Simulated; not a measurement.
# HfB4C: a trial structure relaxed, part 3 of 4

The task: take a trial cell of HfB4C to zero force and stress.

DFT PBE, scalar-relativistic, plane waves, PAW.

### 5 Final relaxation

The end of the coarse run is made exact in the group found at a tolerance of 0.06 Å and reduced to its primitive cell.

input.yaml

```yaml
crystal:
  lattice:
    - [3.0495974228, 0.0, 0.0]
    - [-1.5247987114, 2.6410288395, 0.0]
    - [0.0, 0.0, 6.6550289562]
  atoms:
    - { symbol: Hf, position: [0.0, 0.0, 0.0] }
    - { symbol: B, position: [0.0, 0.0, 0.6514959805] }
    - { symbol: B, position: [0.6666666667, 0.3333333333, 0.7320445947] }
    - { symbol: B, position: [0.6666666667, 0.3333333333, 0.2679554053] }
    - { symbol: B, position: [0.0, 0.0, 0.3485040195] }
    - { symbol: C, position: [0.6666666667, 0.3333333333, 0.5] }
basis:
  ecutwfc: 420
kpoints:
  mp_grid: { grid: [12, 12, 6] }
hamiltonian:
  xc: pbe
scf:
  occupations: { method: gaussian, width: 0.01 }
output:
  forces: true
  stress: true
  eigenvalues: true
relax:
  adjacent_minimum: "off"
  f_tol: 0.01
  max_steps: 80
  cell: { stress_tol: 0.05 }
```

On the command line:

```console
$ dft run input.yaml --threads 1 --pin off --max-ram 2560MiB --backend cpu --events-out ev --progress --plain --runs-dir out
```

What it wrote:

```text
Warning: RAYON_NUM_THREADS=1 ignored (pool sized by the plan → 1); use --threads N
Engine: dft, x86_64-unknown-linux-gnu
Pseudopotentials: kind: paw
Pseudopotential: Hf, paw, valence charge 26, recommended cutoff 420 eV (normal), Hf.paw
Pseudopotential: B, paw, valence charge 3, recommended cutoff 420 eV (normal), B.paw
Pseudopotential: C, paw, valence charge 4, recommended cutoff 420 eV (normal), C.paw
Functional definition: PBE
  parameter kappa = 0.804
  parameter beta = 0.06672455060314922
  exchange = pbe_x(kappa = kappa, mu = beta*pi^2/3)
  correlation = pbe_c(beta = beta)
Crystal: 6 atoms, lattice volume = 53.600 Å³
Basis set: ecut = 420 eV, 1019 PW (Γ), exchange–correlation on 48×48×90 points (8 copies of the dense FFT grid, shifted against one another)
Bands: 27, of which v1, the nominal top of the filled ones, is band 21 counted from 1 (20 counted from 0)
Symmetry: 12 space group operations
Space group: P-6m2 (ITA 187), of the structure as read, at distance tolerance 3.8e-5 Å
k-points: 76 of 864 (time reversal used)
Non-local potential: Hf, projectors of the file, l = 0: 3, l = 1: 2, l = 2: 2, l = 3: 3
Non-local potential: B, projectors of the file, l = 0: 2, l = 1: 2, l = 2: 1
Non-local potential: C, projectors of the file, l = 0: 2, l = 1: 2, l = 2: 1
PAW form: soft (Blöchl's): semilocal exchange-correlation on the pseudo side does not see the compensation charge
PAW one-centre angular grid: Hf, 590 points (default); XC on 64 Gauss nodes
PAW one-centre angular grid: B, 110 points (default); XC on 64 Gauss nodes
PAW one-centre angular grid: C, 110 points (default); XC on 64 Gauss nodes
Initial density: superposition of atomic densities (neutral atoms: chi_scale 0, normalization atom), corrected by the library's trained network
Initial wavefunctions: pseudopotential atomic-orbital guess
Functional: x = pbe(κ = 0.804, μ = 0.2195149727645171), c = pbe(β = 0.06672455060314922)
SCF iter   1: F=—  HF=-16594.039106 eV  |F-HF|=—  |Δ(HF+E_count)|=         —  Δρ=9.69e-3  dr2=1.90e-1  ethr=1.77e-3  ⟨swp⟩=5.8  Hψ=8198  notcnv=0
preconditioner: auto → Resta (q_TF=auto, 2.620 Å⁻¹)  ε∞=5.5  [insulator: Δε(μ)=0.025 eV  Ē_g=15.088 eV  σ=0.010 eV  W_gap=0.55  n_scr=22 (ndim 8)  ℏωp=32.1 eV  f_vac=0.000  D(μ)=1.89/eV (n_scr^D=10)  ε∞_Penn≈5.5]
SCF iter   2: F=—  HF=-16594.014185 eV  |F-HF|=—  |Δ(HF+E_count)|=   2.49e-2  Δρ=4.07e-3  dr2=9.30e-3  ethr=4.52e-4  ⟨swp⟩=2.0  Hψ=2933  notcnv=0  defer=108
SCF iter   3: F=—  HF=-16594.012021 eV  |F-HF|=—  |Δ(HF+E_count)|=   2.16e-3  Δρ=2.02e-3  dr2=2.21e-3  ethr=2.22e-5  ⟨swp⟩=2.0  Hψ=3467  notcnv=0  defer=113
SCF iter   4: F=—  HF=-16594.011687 eV  |F-HF|=—  |Δ(HF+E_count)|=   3.35e-4  Δρ=7.65e-4  dr2=2.72e-4  ethr=5.25e-6  ⟨swp⟩=2.0  Hψ=3463  notcnv=0  defer=113
SCF iter   5: F=—  HF=-16594.011623 eV  |F-HF|=—  |Δ(HF+E_count)|=   6.32e-5  Δρ=2.59e-4  dr2=3.65e-5  ethr=6.48e-7  ⟨swp⟩=2.5  Hψ=3527  notcnv=0  defer=113
SCF iter   6: F=—  HF=-16594.011620 eV  |F-HF|=—  |Δ(HF+E_count)|=   3.61e-6  Δρ=6.78e-5  dr2=2.13e-6  ethr=8.69e-8  ⟨swp⟩=2.0  Hψ=3075  notcnv=0  defer=113
SCF iter   7: F=—  HF=-16594.011621 eV  |F-HF|=—  |Δ(HF+E_count)|=   8.55e-7  Δρ=2.01e-5  dr2=1.99e-7  ethr=5.08e-9  ⟨swp⟩=2.0  Hψ=3491  notcnv=0  defer=113
SCF iter   8: F=-16594.011621 eV  HF=-16594.011621 eV  |F-HF|=3.63e-9  |Δ(HF+E_count)|=   9.46e-8  Δρ=3.06e-6  dr2=4.03e-9  ethr=2.38e-10  ⟨swp⟩=8.6  Hψ=8261  notcnv=0
SCF 1 converged in 8 iterations: F = -16594.011621 eV  dr2 = 4.03e-9
relax step   1: F+E_penalty+E_count = -16594.01162081 eV  Δ(F+E_penalty+E_count) = +0.000e0 eV  max|allowed force component| = 1.803e-1 eV/Å  Δτ_max = 0.0000 Å  P = +0.105 GPa  Ω = 53.600 Å³  (8 SCF iters, dr2 threshold 1.00e-7 eV, accepted)
Crystal: 6 atoms, lattice volume = 53.750 Å³
Initial density: handed on by an earlier stage of this run
Initial wavefunctions: those handed on with the density
iter 1 solved again at ethr=1.62e-5 eV; its pass at ethr=3.10e-3 eV (dr2=6.82e-3 eV) is discarded
SCF iter   1: F=—  HF=-16594.013891 eV  |F-HF|=—  |Δ(HF+E_count)|=         —  Δρ=1.64e-3  dr2=6.75e-3  ethr=1.62e-5  ⟨swp⟩=2.3  Hψ=9278  notcnv=0
preconditioner: auto → Resta (q_TF=auto, 2.618 Å⁻¹)  ε∞=5.5  [insulator: Δε(μ)=0.050 eV  Ē_g=15.174 eV  σ=0.010 eV  W_gap=1.00  n_scr=22 (ndim 8)  ℏωp=32.0 eV  f_vac=0.000  D(μ)=0.00/eV (n_scr^D=0)  ε∞_Penn≈5.5]
SCF iter   2: F=—  HF=-16594.012994 eV  |F-HF|=—  |Δ(HF+E_count)|=   8.97e-4  Δρ=6.99e-4  dr2=3.30e-4  ethr=1.61e-5  ⟨swp⟩=2.3  Hψ=2845  notcnv=0
SCF iter   3: F=—  HF=-16594.012914 eV  |F-HF|=—  |Δ(HF+E_count)|=   8.01e-5  Δρ=3.66e-4  dr2=8.88e-5  ethr=7.85e-7  ⟨swp⟩=2.2  Hψ=3175  notcnv=0
SCF iter   4: F=—  HF=-16594.012899 eV  |F-HF|=—  |Δ(HF+E_count)|=   1.48e-5  Δρ=1.88e-4  dr2=2.07e-5  ethr=2.12e-7  ⟨swp⟩=2.1  Hψ=3262  notcnv=0
SCF iter   5: F=—  HF=-16594.012882 eV  |F-HF|=—  |Δ(HF+E_count)|=   1.66e-5  Δρ=4.47e-5  dr2=1.15e-6  ethr=4.92e-8  ⟨swp⟩=2.0  Hψ=3576  notcnv=0
SCF iter   6: F=-16594.012882 eV  HF=-16594.012882 eV  |F-HF|=4.99e-8  |Δ(HF+E_count)|=   6.96e-7  Δρ=1.07e-5  dr2=8.96e-8  ethr=1.43e-9  ⟨swp⟩=5.4  Hψ=8919  notcnv=0
SCF 2 converged in 6 iterations: F = -16594.012882 eV  dr2 = 8.96e-8
relax step   2: F+E_penalty+E_count = -16594.01288174 eV  Δ(F+E_penalty+E_count) = -1.261e-3 eV  max|allowed force component| = 9.700e-2 eV/Å  Δτ_max = 0.0073 Å  P = -0.480 GPa  Ω = 53.750 Å³  energy of the carried Pulay correction = -2.554e-4 eV  (6 SCF iters, dr2 threshold 6.00e-7 eV, accepted)
Crystal: 6 atoms, lattice volume = 53.663 Å³
iter 1 solved again at ethr=6.98e-7 eV; its pass at ethr=3.10e-3 eV (dr2=2.93e-4 eV) is discarded
SCF iter   1: F=—  HF=-16594.013851 eV  |F-HF|=—  |Δ(HF+E_count)|=         —  Δρ=6.66e-4  dr2=2.95e-4  ethr=6.98e-7  ⟨swp⟩=2.3  Hψ=9090  notcnv=0
preconditioner: auto → Resta (q_TF=auto, 2.619 Å⁻¹)  ε∞=5.5  [insulator: Δε(μ)=0.038 eV  Ē_g=15.195 eV  σ=0.010 eV  W_gap=0.99  n_scr=22 (ndim 8)  ℏωp=32.1 eV  f_vac=0.000  D(μ)=0.07/eV (n_scr^D=0)  ε∞_Penn≈5.5]
SCF iter   2: F=—  HF=-16594.013770 eV  |F-HF|=—  |Δ(HF+E_count)|=   8.09e-5  Δρ=3.25e-4  dr2=6.94e-5  ethr=6.98e-7  ⟨swp⟩=2.0  Hψ=2494  notcnv=0
SCF iter   3: F=—  HF=-16594.013745 eV  |F-HF|=—  |Δ(HF+E_count)|=   2.47e-5  Δρ=5.62e-5  dr2=2.50e-6  ethr=1.65e-7  ⟨swp⟩=2.0  Hψ=3270  notcnv=0
SCF iter   4: F=—  HF=-16594.013745 eV  |F-HF|=—  |Δ(HF+E_count)|=   3.73e-7  Δρ=2.12e-5  dr2=7.72e-7  ethr=1.43e-9  ⟨swp⟩=5.3  Hψ=8747  notcnv=0
SCF iter   5: F=-16594.013745 eV  HF=-16594.013745 eV  |F-HF|=1.63e-8  |Δ(HF+E_count)|=   6.03e-8  Δρ=9.58e-6  dr2=5.99e-8  ethr=1.43e-9  ⟨swp⟩=4.1  Hψ=6672  notcnv=0
SCF 3 converged in 5 iterations: F = -16594.013745 eV  dr2 = 5.99e-8
relax step   3: F+E_penalty+E_count = -16594.01374496 eV  Δ(F+E_penalty+E_count) = -8.632e-4 eV  max|allowed force component| = 4.525e-2 eV/Å  Δτ_max = 0.0032 Å  P = +0.017 GPa  Ω = 53.663 Å³  energy of the carried Pulay correction = -1.065e-4 eV  (5 SCF iters, dr2 threshold 6.00e-7 eV, accepted)
Crystal: 6 atoms, lattice volume = 53.707 Å³
iter 1 solved again at ethr=6.29e-7 eV; its pass at ethr=3.10e-3 eV (dr2=2.64e-4 eV) is discarded
SCF iter   1: F=—  HF=-16594.013881 eV  |F-HF|=—  |Δ(HF+E_count)|=         —  Δρ=4.99e-4  dr2=2.67e-4  ethr=6.29e-7  ⟨swp⟩=2.2  Hψ=9066  notcnv=0
preconditioner: auto → Resta (q_TF=auto, 2.619 Å⁻¹)  ε∞=5.5  [insulator: Δε(μ)=0.032 eV  Ē_g=15.187 eV  σ=0.010 eV  W_gap=0.98  n_scr=22 (ndim 8)  ℏωp=32.0 eV  f_vac=0.000  D(μ)=0.16/eV (n_scr^D=0)  ε∞_Penn≈5.5]
SCF iter   2: F=—  HF=-16594.013840 eV  |F-HF|=—  |Δ(HF+E_count)|=   4.18e-5  Δρ=2.46e-4  dr2=3.49e-5  ethr=6.29e-7  ⟨swp⟩=1.5  Hψ=2159  notcnv=0
SCF iter   3: F=—  HF=-16594.013827 eV  |F-HF|=—  |Δ(HF+E_count)|=   1.26e-5  Δρ=1.19e-4  dr2=9.52e-6  ethr=8.30e-8  ⟨swp⟩=2.6  Hψ=3283  notcnv=0
SCF iter   4: F=—  HF=-16594.013825 eV  |F-HF|=—  |Δ(HF+E_count)|=   1.97e-6  Δρ=3.02e-5  dr2=5.61e-7  ethr=2.27e-8  ⟨swp⟩=2.0  Hψ=3203  notcnv=0
SCF iter   5: F=-16594.013825 eV  HF=-16594.013825 eV  |F-HF|=2.04e-9  |Δ(HF+E_count)|=   4.87e-7  Δρ=1.26e-5  dr2=1.15e-7  ethr=3.05e-10  ⟨swp⟩=5.7  Hψ=8970  notcnv=0
SCF 4 converged in 5 iterations: F = -16594.013825 eV  dr2 = 1.15e-7
relax step   4: F+E_penalty+E_count = -16594.01382465 eV  Δ(F+E_penalty+E_count) = -7.969e-5 eV  max|allowed force component| = 2.876e-3 eV/Å  Δτ_max = 0.0034 Å  P = -0.034 GPa  Ω = 53.707 Å³  energy of the carried Pulay correction = -1.824e-4 eV  (5 SCF iters, dr2 threshold 1.28e-7 eV, accepted)
Crystal: 6 atoms, lattice volume = 53.690 Å³
iter 1 solved again at ethr=2.78e-8 eV; its pass at ethr=3.10e-3 eV (dr2=1.17e-5 eV) is discarded
SCF iter   1: F=—  HF=-16594.013859 eV  |F-HF|=—  |Δ(HF+E_count)|=         —  Δρ=8.25e-5  dr2=1.19e-5  ethr=2.78e-8  ⟨swp⟩=2.1  Hψ=9370  notcnv=0
preconditioner: auto → Resta (q_TF=auto, 2.619 Å⁻¹)  ε∞=5.5  [insulator: Δε(μ)=0.026 eV  Ē_g=15.190 eV  σ=0.010 eV  W_gap=0.93  n_scr=22 (ndim 8)  ℏωp=32.1 eV  f_vac=0.000  D(μ)=0.36/eV (n_scr^D=2)  ε∞_Penn≈5.5]
SCF iter   2: F=—  HF=-16594.013861 eV  |F-HF|=—  |Δ(HF+E_count)|=   1.82e-6  Δρ=4.02e-5  dr2=8.14e-7  ethr=2.78e-8  ⟨swp⟩=1.6  Hψ=2147  notcnv=0
SCF iter   3: F=—  HF=-16594.013857 eV  |F-HF|=—  |Δ(HF+E_count)|=   3.65e-6  Δρ=2.15e-5  dr2=2.26e-7  ethr=1.94e-9  ⟨swp⟩=2.4  Hψ=2863  notcnv=0
SCF iter   4: F=—  HF=-16594.013857 eV  |F-HF|=—  |Δ(HF+E_count)|=   3.87e-8  Δρ=6.15e-6  dr2=1.95e-8  ethr=5.38e-10  ⟨swp⟩=2.1  Hψ=3318  notcnv=0
SCF iter   5: F=-16594.013857 eV  HF=-16594.013857 eV  |F-HF|=1.13e-10  |Δ(HF+E_count)|=   2.20e-8  Δρ=1.83e-6  dr2=1.75e-9  ethr=2.13e-11  ⟨swp⟩=4.5  Hψ=7285  notcnv=0
SCF 5 converged in 5 iterations: F = -16594.013857 eV  dr2 = 1.75e-9
relax step   5: F+E_penalty+E_count = -16594.01385702 eV  Δ(F+E_penalty+E_count) = -3.237e-5 eV  max|allowed force component| = 8.091e-4 eV/Å  Δτ_max = 0.0001 Å  P = +0.007 GPa  Ω = 53.690 Å³  energy of the carried Pulay correction = -1.536e-4 eV  (5 SCF iters, dr2 threshold 8.93e-9 eV, accepted)
Initial wavefunctions: pseudopotential atomic-orbital guess (no wavefunctions were taken with the density)
iter 1 solved again at ethr=7.02e-8 eV; its pass at ethr=3.10e-3 eV (dr2=2.95e-5 eV) is discarded
SCF iter   1: F=—  HF=-16594.014014 eV  |F-HF|=—  |Δ(HF+E_count)|=         —  Δρ=1.26e-5  dr2=1.10e-8  ethr=7.02e-8  ⟨swp⟩=3.3  Hψ=13706  notcnv=0
preconditioner: auto → Resta (q_TF=auto, 2.619 Å⁻¹)  ε∞=5.5  [insulator: Δε(μ)=0.027 eV  Ē_g=15.189 eV  σ=0.010 eV  W_gap=0.94  n_scr=22 (ndim 8)  ℏωp=32.1 eV  f_vac=0.000  D(μ)=0.30/eV (n_scr^D=2)  ε∞_Penn≈5.5]
SCF iter   2: F=—  HF=-16594.014013 eV  |F-HF|=—  |Δ(HF+E_count)|=   1.70e-7  Δρ=6.84e-6  dr2=4.81e-9  ethr=2.61e-11  ⟨swp⟩=3.0  Hψ=4560  notcnv=0
SCF iter   3: F=—  HF=-16594.014013 eV  |F-HF|=—  |Δ(HF+E_count)|=   9.14e-9  Δρ=3.32e-6  dr2=1.06e-9  ethr=1.15e-11  ⟨swp⟩=2.3  Hψ=3389  notcnv=0
SCF iter   4: F=—  HF=-16594.014013 eV  |F-HF|=—  |Δ(HF+E_count)|=   2.73e-9  Δρ=3.01e-7  dr2=8.26e-11  ethr=2.53e-12  ⟨swp⟩=2.0  Hψ=3313  notcnv=0
SCF iter   5: F=-16594.014013 eV  HF=-16594.014013 eV  |F-HF|=1.09e-11  |Δ(HF+E_count)|=  7.28e-12  Δρ=1.55e-7  dr2=9.17e-12  ethr=1.00e-12  ⟨swp⟩=4.1  Hψ=6627  notcnv=0
SCF 6 converged in 5 iterations: F = -16594.014013 eV  dr2 = 9.17e-12
relax step   6: F+E_penalty+E_count = -16594.01401335 eV  Δ(F+E_penalty+E_count) = -1.563e-4 eV  max|allowed force component| = 6.248e-4 eV/Å  Δτ_max = 0.0000 Å  P = +0.011 GPa  Ω = 53.690 Å³  stress off target by 1.26e-2 GPa  SCF on the basis re-selected at this cell (its energy is not comparable with the rows above)  (5 SCF iters)
basis re-selected at this cell: Δ(F+E_penalty+E_count) = -1.563e-4 eV, ΔP = +0.005 GPa vs the last step (what re-selecting the basis moved, of the pressure what is left beyond the Pulay correction that the steps carried, after the strain that the cell walked since its last selection, with what the two solves' SCF thresholds leave and, on support functions, any second-order correction that the steps lacked; it is no measure of the basis error at this ecutwfc). This SCF's stress stands 1.26e-2 GPa from its target on what of the cell is left free (relax.cell.stress_tol is 5.00e-2 GPa) and its largest allowed force component is 6.25e-4 eV/Å (relax.f_tol is 1.00e-2 eV/Å): within both
SCF converged after 5 iterations
Free energy (F): -16594.014013 eV
Harris-Foulkes:  -16594.014013 eV  (|F-HF|=1.09e-11)
Internal energy: -16594.013998 eV  (E = F + TS)
E sigma→0 (E₀):  -16594.014006 eV
Entropy (-TS):   -0.000015 eV (-0.003 meV/atom)
Fermi energy:    15.448189 eV
--- Per-component energies (eV) ---
  E_band       = 52.516157
  E_kinetic    = 709.334731
  E_local      = -7266.591060  (includes V_loc(G=0)·N_el)
  E_nonlocal   = -1171.266682
  E_hartree    = 3428.490872
  E_xc         = -477.789547
  E_vxc        = -480.092070  (∫ρ·V_xc dr)
  E_paw        = -7341.453859  (= ΣΔE_a)
  E_vpaw       = 1404.149507  (= ΣTr[D̂ρ^β])
  E_aug_tail   = -0.000008  (compensation charges beyond the density's cutoff)
  E_ewald      = -4474.738445
  E_smearing   = -0.000015  (= −TS)
  E_closure    = -0.000000  (closes the sum)
  Σ components = -16594.014013   (vs F -16594.014013, Δ=0.00e0)
--- Forces (eV/Å), atoms counted from 1 ---
  atom   1  Hf     0.00000000    -0.00000000     0.00000000
  atom   2  B      0.00000000     0.00000000    -0.00025273
  atom   3  B      0.00000000    -0.00000000    -0.00062480
  atom   4  B     -0.00000000    -0.00000000     0.00062480
  atom   5  B      0.00000000     0.00000000     0.00025273
  atom   6  C      0.00000000    -0.00000000     0.00000000
  max |Σ_I F_I| component: 2.68e-16 eV/Å
--- Stress (GPa, compression-positive) ---
        0.012591       0.000000       0.000000
        0.000000       0.012591      -0.000000
        0.000000      -0.000000       0.009122
  P = ⅓ Tr σ = 0.0114 GPa (0.114 kbar)
--- Band table (eV; the first three rows and the last of 76) ---
  k-point 0: bands = ["-45.8161", "-14.7731", "-14.1188", "-14.1188", "-2.5732", "2.3782", "4.1772", "4.2445", "4.2445", "4.2457", "4.2911", "4.2911", "4.3116", "5.7226", "10.7464", "11.0355", "11.0355", "11.7074", "14.8304", "14.8304", "15.0339", "16.7738", "16.7738", "18.1508", "18.1508", "20.0339", "20.8208"]
  k-point 1: bands = ["-45.8161", "-14.7732", "-14.1188", "-14.1188", "-2.5558", "2.2296", "4.1788", "4.2432", "4.2444", "4.2444", "4.2911", "4.2911", "4.3116", "6.0664", "10.1410", "11.0247", "11.0247", "12.1055", "14.8673", "14.8673", "15.0286", "16.8673", "16.8673", "18.0051", "18.0051", "19.8163", "20.8805"]
  k-point 2: bands = ["-45.8161", "-14.7734", "-14.1188", "-14.1188", "-2.5200", "1.9733", "4.1808", "4.2402", "4.2444", "4.2444", "4.2913", "4.2913", "4.3116", "6.9068", "9.1014", "11.0036", "11.0036", "12.5385", "14.9427", "14.9427", "15.0166", "17.1115", "17.1115", "17.7102", "17.7102", "19.4838", "20.4453"]
  k-point 75: bands = ["-45.7374", "-14.7809", "-14.7541", "-14.5793", "0.4803", "4.1324", "4.2097", "4.2224", "4.2470", "4.2506", "4.2624", "4.2807", "4.3822", "5.0060", "6.2219", "7.6541", "10.0161", "10.5893", "11.8665", "12.0349", "13.6530", "16.3478", "18.3259", "19.1966", "19.9584", "20.3424", "21.0835"]
--- Relaxed structure (5 steps of the walk, 5 accepted, 1 SCFs on fresh bases) ---
  F+E_penalty+E_count = -16594.01401335 eV   max|allowed force component| = 6.248e-4 eV/Å   (the final SCF, on the basis selected at the relaxed cell)
  cell:  # Å, volume = 53.6903 Å³
    - [3.0474398724454, 0.0, 2.336607259365769e-34]
    - [-1.5237199362227, 2.6391603460433264, 1.1698678491064067e-19]
    - [5.0990956556987545e-34, 2.947905866966201e-19, 6.675668727651002]
  atoms:
    - { symbol: Hf, position: [-3.700743415524894e-17, -2.897180887550295e-33, -2.4776613517995873e-20] }
    - { symbol: B, position: [-3.6987703571779193e-17, 3.946116693951098e-20, 0.6523422995931479] }
    - { symbol: B, position: [0.6666666666666665, 0.33333333333333326, 0.7305683603035301] }
    - { symbol: B, position: [0.6666666666666665, 0.33333333333333326, 0.26943163969646994] }
    - { symbol: B, position: [-3.7027164738718705e-17, -3.946116693952094e-20, 0.34765770040685223] }
    - { symbol: C, position: [0.6666666666666665, 0.33333333333333326, 0.5] }
```

Run time: 54 s. Hardware: 1 thread of Intel Xeon at 2.70GHz, shared host; peak memory 0.41 GiB.

Step by step:

| step | E - E(step 1) (eV/cell) | largest force component (eV/Å) | pressure (GPa) | volume (Å³) |
| --- | --- | --- | --- | --- |
| 1 | 0.0000 | 0.1803 | 0.10 | 53.60 |
| 2 | -0.0013 | 0.0970 | -0.48 | 53.75 |
| 3 | -0.0021 | 0.0452 | 0.02 | 53.66 |
| 4 | -0.0022 | 0.0029 | -0.03 | 53.71 |
| 5 | -0.0022 | 0.0008 | 0.01 | 53.69 |
| 6 | -0.0024 | 0.0006 | 0.01 | 53.69 |

Step 1 is the start. Step 6 repeats the geometry before it on a plane-wave basis chosen anew for that cell, so its energy need not be comparable with the rows above.

|  | before | after | change |
| --- | --- | --- | --- |
| a (Å) | 3.050 | 3.047 | -0.1 % |
| b (Å) | 3.050 | 3.047 | -0.1 % |
| c (Å) | 6.655 | 6.676 | +0.3 % |
| volume (Å³/atom) | 8.93 | 8.95 | +0.2 % |
| shortest distance (Å) | 1.544 | 1.539 | -0.3 % |
| space group (0.01 Å) | P-6m2 | P-6m2 | same |

The run keeps the 12 symmetry operations of the start, so it could not have lowered the symmetry.

### 6 Changed: occupations.method cold, occupations.width 0.3, dr2_threshold 1.0e-08

input.yaml

```yaml
crystal:
  lattice:
    - [3.0474398724, 0.0, 0.0]
    - [-1.5237199362, 2.639160346, 0.0]
    - [0.0, 0.0, 6.6756687277]
  atoms:
    - { symbol: Hf, position: [0.0, 0.0, 0.0] }
    - { symbol: B, position: [0.0, 0.0, 0.6523422996] }
    - { symbol: B, position: [0.6666666667, 0.3333333333, 0.7305683603] }
    - { symbol: B, position: [0.6666666667, 0.3333333333, 0.2694316397] }
    - { symbol: B, position: [0.0, 0.0, 0.3476577004] }
    - { symbol: C, position: [0.6666666667, 0.3333333333, 0.5] }
basis:
  ecutwfc: 420
kpoints:
  mp_grid: { grid: [12, 12, 6] }
hamiltonian:
  xc: pbe
scf:
  occupations: { method: cold, width: 0.3 }
  convergence: { dr2_threshold: 1.0e-08 }
output:
  forces: true
  eigenvalues: true
  stress: true
```

On the command line:

```console
$ dft run input.yaml --threads 1 --pin off --max-ram 2560MiB --backend cpu --events-out ev --progress --plain --runs-dir out
```

What it wrote, cut to the lines that bear on the results:

```text
Warning: output.stress: scf.convergence.dr2_threshold = 1e-8 eV is looser than the 6e-10 eV advised for a printed stress (1e-10 eV for each atom of the cell: 6). What an SCF threshold leaves in a stress goes as its square root, and in the free energy as the threshold itself, and one [...]
Warning: RAYON_NUM_THREADS=1 ignored (pool sized by the plan → 1); use --threads N
[...]
[... 3 set-up lines as earlier in the session ...]
[...]
--- Forces (eV/Å), atoms counted from 1 ---
  atom   1  Hf     0.00000000    -0.00000000    -0.00000000
  atom   2  B      0.00000000     0.00000000     0.11429303
  atom   3  B      0.00000000    -0.00000000     0.05626105
  atom   4  B      0.00000000    -0.00000000    -0.05626105
  atom   5  B      0.00000000     0.00000000    -0.11429303
  atom   6  C      0.00000000    -0.00000000    -0.00000000
[...]
--- Stress (GPa, compression-positive) ---
       -0.866507       0.000000       0.000000
        0.000000      -0.866507      -0.000000
        0.000000      -0.000000       0.896804
  P = ⅓ Tr σ = -0.2787 GPa (-2.787 kbar)
--- Band table (eV; the first three rows and the last of 76) ---
[... band rows left out ...]
[...]
```

Wall time 12 s (1 thread of Intel Xeon at 2.70GHz, shared host); peak memory 0.39 GiB.

```
    run     ending        energy change  pressure (GPa)  gap (eV)  force (eV/Å)  cycles  time
 step 5  converged                    0             0.0      0.00          0.00       -  54 s
variant  converged  -0.4 meV/atom (σ→0)            -0.3      0.00          0.11      10  12 s
```

Changing the smearing and convergence setting moves the energy by -0.4 meV/atom (σ→0 values), and the largest force goes from 0.00 to 0.11 eV/Å.

(Part 3 of 4 ends here.)
